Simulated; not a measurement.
# Hf3N2 (001): what the settings of a slab run do

Aim: change the settings of a slab run of Hf3N2 (001), some on purpose to poor values, and see what happens to convergence, surface energy and work function.

Program: an electronic-structure code. Level of theory: DFT PBEsol, scalar-relativistic, plane waves, PAW. These are calculated values, not measurements.

1 further run of the same task is left out (set aside as unsound or not needed). Runs told in other sessions of the task aren't counted.

### 1 Starting point

It takes space group P-3m1 (No. 164, trigonal). Conventional cell: a = 3.193 Å, b = 3.193 Å, c = 25.277 Å, α = 90.00°, β = 90.00°, γ = 120.00°. Around N (site symmetry 3m) lie 3 Hf at 2.25 Å. Hf (site symmetry 3m) has 6 N at 2.25 Å in its first shell of neighbours. N (site symmetry 3m) has 6 Hf at 2.25 to 2.26 Å in its first shell of neighbours. Hf (site symmetry 3m) is surrounded by 3 N at 2.26 Å.

Structure file:

```cif
data_structure
_symmetry_space_group_name_H-M 'P-3m1'
_symmetry_Int_Tables_number 164
_cell_length_a 3.1933
_cell_length_b 3.1933
_cell_length_c 25.2767
_cell_angle_alpha 90.000
_cell_angle_beta 90.000
_cell_angle_gamma 120.000
_cell_volume 223.23
loop_
_atom_site_label
_atom_site_type_symbol
_atom_site_symmetry_multiplicity
_atom_site_Wyckoff_symbol
_atom_site_fract_x
_atom_site_fract_y
_atom_site_fract_z
_atom_site_occupancy
N1 N 2 d 0.33333 0.66667 0.29672 1
Hf1 Hf 2 d 0.66667 0.33333 0.34752 1
N2 N 2 c 0.00000 0.00000 0.39833 1
Hf2 Hf 2 d 0.33333 0.66667 0.45027 1
```

It is a (001) slab, 10.3 Å thick as cut, with 15 Å of vacuum; its outer planes are N (top) and N (bottom), with the atoms at the bulk's places. The base run, made before with the input below, converged in 10 cycles: energy -63913.0500 eV, largest force 6.249 eV/Å, work function 8.16 eV.

input.yaml

```yaml
crystal:
  lattice:
    - [3.1933492915, 0.0, 0.0]
    - [-1.5966746458, 2.7655216096, 0.0]
    - [0.0, 0.0, 25.2766867444]
  atoms:
    - { symbol: "N", position: [0.3333333333, 0.6666666667, 0.2967161035] }
    - { symbol: Hf, position: [0.6666666667, 0.3333333333, 0.3475237552] }
    - { symbol: "N", position: [0.0, 0.0, 0.398331407] }
    - { symbol: Hf, position: [0.3333333333, 0.6666666667, 0.4502699975] }
    - { symbol: Hf, position: [0.6666666667, 0.3333333333, 0.5497300025] }
    - { symbol: "N", position: [0.0, 0.0, 0.601668593] }
    - { symbol: Hf, position: [0.3333333333, 0.6666666667, 0.6524762448] }
    - { symbol: "N", position: [0.6666666667, 0.3333333333, 0.7032838965] }
basis:
  ecutwfc: 420
kpoints:
  mp_grid: { grid: [12, 12, 1] }
hamiltonian:
  xc: pbesol
scf:
  occupations: { method: gaussian, width: 0.1 }
output:
  forces: true
  stress: true
  eigenvalues: true
  write_density: true
  write_potential: true
  elf: true
  volumetric_format: npy
efield:
  axis: 3
  dipole_correction: true
  ramp_width: 0.04
```

### 2 Try: k mesh 1×1×1

A dipole layer in the vacuum cancels the field that periodic copies would set up if the slab's two faces differ.

Edit input.yaml of step 1 so:

```diff
@@ -17,3 +17,3 @@
 kpoints:
-  mp_grid: { grid: [12, 12, 1] }
+  mp_grid: { grid: [1, 1, 1] }
 hamiltonian:
@@ -26,6 +26,2 @@
   eigenvalues: true
-  write_density: true
-  write_potential: true
-  elf: true
-  volumetric_format: npy
 efield:
```

The run is started by

```console
$ dft run input.yaml --threads 1 --pin off --max-ram 2560MiB --backend cpu --events-out ev --progress --plain --runs-dir out
```

Log (excerpt; [...] marks lines left out):

```text
[...]
SCF converged after 18 iterations
Free energy (F): -63903.754321 eV
[...]
E sigma→0 (E₀):  -63903.754319 eV
Entropy (-TS):   -0.000004 eV (-0.000 meV/atom)
Fermi energy:    5.811833 eV
Dipole field:    D = -0.000107 V/Å  (p = -0.000132 e·Å, saw-weighted, corrected)
Work function:   Φ+ = 6.9713 eV   Φ− = 6.9686 eV
Levels:          The Fermi level and band energies are counted from a zero that moves with the ramp; work functions are not
[...]
--- Forces (eV/Å), atoms counted from 1 ---
  atom   1  N      0.00000000    -0.00000000    10.94801464
  atom   2  Hf    -0.00000000     0.00000000   -12.65887476
  atom   3  N      0.00000000    -0.00000000     3.48266915
  atom   4  Hf    -0.00000000     0.00000000    -4.95040825
  atom   5  Hf     0.00000000    -0.00000000     4.95035805
  atom   6  N     -0.00000000     0.00000000    -3.48259695
  atom   7  Hf     0.00000000    -0.00000000    12.65892554
  atom   8  N     -0.00000000     0.00000000   -10.94800307
[...]
--- Stress (GPa, compression-positive) ---
       12.670077      -0.000000      -0.000000
       -0.000000      12.670077       0.000000
       -0.000000       0.000000     -14.638065
  P = ⅓ Tr σ = 3.5674 GPa (35.674 kbar)
--- Band table (eV) ---
[...]
```

Run time: 4 s. Hardware: 1 thread of Intel Xeon at 2.70GHz, shared host; peak memory 0.41 GiB.

Read from this run: gap on the mesh 0.65 eV (a mesh can miss band crossings, so it may be none).

### 3 Try: k mesh 18×18×1

Edit input.yaml of step 2 so:

```diff
@@ -17,3 +17,3 @@
 kpoints:
-  mp_grid: { grid: [1, 1, 1] }
+  mp_grid: { grid: [18, 18, 1] }
 hamiltonian:
```

The run is started by

```console
$ dft run input.yaml --threads 1 --pin off --max-ram 2560MiB --backend cpu --events-out ev --progress --plain --runs-dir out
```

Log (excerpt; [...] marks lines left out):

```text
[...]
SCF converged after 10 iterations
Free energy (F): -63913.068646 eV
[...]
E sigma→0 (E₀):  -63913.048569 eV
Entropy (-TS):   -0.040153 eV (-5.019 meV/atom)
Fermi energy:    4.435641 eV
Dipole field:    D = -0.000001 V/Å  (p = -0.000001 e·Å, saw-weighted, corrected)
Work function:   Φ+ = 8.1549 eV   Φ− = 8.1549 eV
Levels:          The Fermi level and band energies are counted from a zero that moves with the ramp; work functions are not
[...]
--- Forces (eV/Å), atoms counted from 1 ---
  atom   1  N      0.00000000    -0.00000000     4.71264268
  atom   2  Hf    -0.00000000     0.00000000    -6.24795913
  atom   3  N      0.00000000    -0.00000000     1.56460986
  atom   4  Hf     0.00000000    -0.00000000    -0.21592424
  atom   5  Hf    -0.00000000     0.00000000     0.21592633
  atom   6  N     -0.00000000     0.00000000    -1.56461138
  atom   7  Hf     0.00000000    -0.00000000     6.24795752
  atom   8  N     -0.00000000     0.00000000    -4.71264224
[...]
--- Stress (GPa, compression-positive) ---
       -1.298291       0.000000       0.000000
       -0.000000      -1.298291      -0.000000
        0.000000      -0.000000      -5.575942
  P = ⅓ Tr σ = -2.7242 GPa (-27.242 kbar)
--- Band table (eV; the first three rows and the last of 37) ---
[...]
```

Run time: 73 s. Hardware: 1 thread of Intel Xeon at 2.70GHz, shared host; peak memory 0.73 GiB.

From the log: work function 8.15 eV.

### 4 Changed: vacuum of 5 Å

input.yaml

```yaml
crystal:
  lattice:
    - [3.1933492915, 0.0, 0.0]
    - [-1.5966746458, 2.7655216096, 0.0]
    - [0.0, 0.0, 15.2766867444]
  atoms:
    - { symbol: "N", position: [0.3333333333, 0.6666666667, 0.1636480503] }
    - { symbol: Hf, position: [0.6666666667, 0.3333333333, 0.2477139946] }
    - { symbol: "N", position: [0.0, 0.0, 0.3317799389] }
    - { symbol: Hf, position: [0.3333333333, 0.6666666667, 0.4177171256] }
    - { symbol: Hf, position: [0.6666666667, 0.3333333333, 0.5822828744] }
    - { symbol: "N", position: [0.0, 0.0, 0.6682200611] }
    - { symbol: Hf, position: [0.3333333333, 0.6666666667, 0.7522860054] }
    - { symbol: "N", position: [0.6666666667, 0.3333333333, 0.8363519497] }
basis:
  ecutwfc: 420
kpoints:
  mp_grid: { grid: [12, 12, 1] }
hamiltonian:
  xc: pbesol
scf:
  occupations: { method: gaussian, width: 0.1 }
output:
  forces: true
  stress: true
  eigenvalues: true
efield:
  axis: 3
  dipole_correction: true
  ramp_width: 0.04
```

The run is started by

```console
$ dft run input.yaml --threads 1 --pin off --max-ram 2560MiB --backend cpu --events-out ev --progress --plain --runs-dir out
```

Log (excerpt; [...] marks lines left out):

```text
[...]
SCF converged after 9 iterations
Free energy (F): -63913.068888 eV
[...]
E sigma→0 (E₀):  -63913.049224 eV
Entropy (-TS):   -0.039328 eV (-4.916 meV/atom)
Fermi energy:    12.670905 eV
Dipole field:    D = -0.000009 V/Å  (p = -0.000007 e·Å, saw-weighted, corrected)
Work function:   Φ+ = 7.8875 eV (in doubt: plateau slope 3.1e0 eV/Å)   Φ− = 7.9930 eV (in doubt: plateau slope 1.9e0 eV/Å)
Levels:          The Fermi level and band energies are counted from a zero that moves with the ramp; work functions are not
Vacuum region:   at the solve's end the planar-averaged density reaches 2.24e-2 e/Å³ inside the ramp window [0.9145, 0.0855] (bound 1e-5 e/Å³)
[...]
--- Forces (eV/Å), atoms counted from 1 ---
  atom   1  N      0.00000000     0.00000000     4.72195514
  atom   2  Hf     0.00000000     0.00000000    -6.25521389
  atom   3  N     -0.00000000     0.00000000     1.56764928
  atom   4  Hf     0.00000000     0.00000000    -0.21794620
  atom   5  Hf    -0.00000000    -0.00000000     0.21794445
  atom   6  N     -0.00000000     0.00000000    -1.56765067
  atom   7  Hf    -0.00000000     0.00000000     6.25522412
  atom   8  N      0.00000000    -0.00000000    -4.72195761
[...]
--- Stress (GPa, compression-positive) ---
       -2.117317       0.000000       0.000000
        0.000000      -2.117317       0.000000
        0.000000       0.000000      -9.269349
  P = ⅓ Tr σ = -4.5013 GPa (-45.013 kbar)
--- Band table (eV; the first three rows and the last of 19) ---
[...]
```

Wall time 25 s (1 thread of Intel Xeon at 2.70GHz, shared host); peak memory 0.47 GiB.

This gives work function 7.89 eV (top face), 7.99 eV (bottom face). The log marks the vacuum level as in doubt, so these levels are not sound.

### 5 Setting: no preconditioner, β = 0.7

input.yaml

```yaml
crystal:
  lattice:
    - [3.1933492915, 0.0, 0.0]
    - [-1.5966746458, 2.7655216096, 0.0]
    - [0.0, 0.0, 25.2766867444]
  atoms:
    - { symbol: "N", position: [0.3333333333, 0.6666666667, 0.2967161035] }
    - { symbol: Hf, position: [0.6666666667, 0.3333333333, 0.3475237552] }
    - { symbol: "N", position: [0.0, 0.0, 0.398331407] }
    - { symbol: Hf, position: [0.3333333333, 0.6666666667, 0.4502699975] }
    - { symbol: Hf, position: [0.6666666667, 0.3333333333, 0.5497300025] }
    - { symbol: "N", position: [0.0, 0.0, 0.601668593] }
    - { symbol: Hf, position: [0.3333333333, 0.6666666667, 0.6524762448] }
    - { symbol: "N", position: [0.6666666667, 0.3333333333, 0.7032838965] }
basis:
  ecutwfc: 420
kpoints:
  mp_grid: { grid: [12, 12, 1] }
hamiltonian:
  xc: pbesol
scf:
  occupations: { method: gaussian, width: 0.1 }
  mixing: { preconditioner: none, beta: 0.7 }
  max_iter: 63
output:
  forces: true
  stress: true
  eigenvalues: true
efield:
  axis: 3
  dipole_correction: true
  ramp_width: 0.04
```

The run is started by

```console
$ dft run input.yaml --threads 1 --pin off --max-ram 2560MiB --backend cpu --events-out ev --progress --plain --runs-dir out
```

Log (excerpt; [...] marks lines left out):

```text
[...]
SCF converged after 16 iterations
Stability not checked: this state was not tested for a lower state beside it, because the mixer in use, unlike msr1, does not test its closes by its own steps (another_mixer; see scf.mixing.algorithm and scf.lower_state_search)
Free energy (F): -63913.069721 eV
[...]
E sigma→0 (E₀):  -63913.050048 eV
Entropy (-TS):   -0.039347 eV (-4.918 meV/atom)
Fermi energy:    4.431041 eV
Dipole field:    D = -0.000034 V/Å  (p = -0.000042 e·Å, saw-weighted, corrected)
Work function:   Φ+ = 8.1566 eV   Φ− = 8.1557 eV
Levels:          The Fermi level and band energies are counted from a zero that moves with the ramp; work functions are not
[...]
--- Forces (eV/Å), atoms counted from 1 ---
  atom   1  N      0.00000000    -0.00000000     4.71930445
  atom   2  Hf    -0.00000000     0.00000000    -6.24958832
  atom   3  N      0.00000000    -0.00000000     1.56430574
  atom   4  Hf     0.00000000     0.00000000    -0.21646554
  atom   5  Hf    -0.00000000     0.00000000     0.21652224
  atom   6  N     -0.00000000     0.00000000    -1.56436846
  atom   7  Hf     0.00000000    -0.00000000     6.24956625
  atom   8  N     -0.00000000     0.00000000    -4.71924430
[...]
--- Stress (GPa, compression-positive) ---
       -1.277810       0.000000       0.000000
       -0.000000      -1.277810      -0.000000
        0.000000      -0.000000      -5.614447
  P = ⅓ Tr σ = -2.7234 GPa (-27.234 kbar)
--- Band table (eV; the first three rows and the last of 19) ---
[...]
```

Wall time 44 s (1 thread of Intel Xeon at 2.70GHz, shared host); peak memory 0.58 GiB.

From the log: work function 8.16 eV.

### 6 Setting: field of 0.1 V/Å along c

Edit input.yaml of step 5 so:

```diff
@@ -22,4 +22,3 @@
   occupations: { method: gaussian, width: 0.1 }
-  mixing: { preconditioner: none, beta: 0.7 }
-  max_iter: 63
+  max_iter: 90
 output:
@@ -32 +31,2 @@
   ramp_width: 0.04
+  amplitude: 0.1
```

The run is started by

```console
$ dft run input.yaml --threads 1 --pin off --max-ram 2560MiB --backend cpu --events-out ev --progress --plain --runs-dir out
```

Log (excerpt; [...] marks lines left out):

```text
Warning: RAYON_NUM_THREADS=1 ignored (pool sized by the plan → 1); use --threads N
[...]
Pseudopotentials: kind: paw
Pseudopotential: N, paw, valence charge 5, recommended cutoff 420 eV (normal), N.paw
Pseudopotential: Hf, paw, valence charge 26, recommended cutoff 420 eV (normal), Hf.paw
Functional definition: PBEsol
[...]
Crystal: 8 atoms, lattice volume = 223.225 Å³
Basis set: ecut = 420 eV, 4441 PW (Γ), exchange–correlation on 48×48×360 points (8 copies of the dense FFT grid, shifted against one another)
Bands: 75, of which v1, the nominal top of the filled ones, is band 62 counted from 1 (61 counted from 0)
Symmetry: 6 space group operations
k-points: 19 of 144 (time reversal used)
[...]
Work function:   not extracted (applied field tilts the vacuum); planar V_es + V_field profile in the machine report
Levels:          The Fermi level and band energies are counted from a zero that moves with the ramp; work functions are not
[...]
--- Forces (eV/Å), atoms counted from 1 ---
  atom   1  N      0.00000000    -0.00000000     4.71389949
  atom   2  Hf    -0.00000000     0.00000000    -6.24630734
  atom   3  N      0.00000000    -0.00000000     1.56289338
  atom   4  Hf     0.00000000    -0.00000000    -0.21311668
  atom   5  Hf    -0.00000000     0.00000000     0.21973395
  atom   6  N     -0.00000000     0.00000000    -1.56571269
  atom   7  Hf     0.00000000    -0.00000000     6.25258684
  atom   8  N      0.00000000     0.00000000    -4.72402356
[...]
--- Stress (GPa, compression-positive) ---
       -1.275915      -0.000000       0.000000
        0.000000      -1.275915      -0.000000
        0.000000      -0.000000      -5.612917
  P = ⅓ Tr σ = -2.7216 GPa (-27.216 kbar)
--- Band table (eV; the first three rows and the last of 19) ---
[...]
```

It took 44 s on 1 thread of Intel Xeon at 2.70GHz, shared host; peak memory 0.58 GiB.

(Part 1 of 2 ends here.)
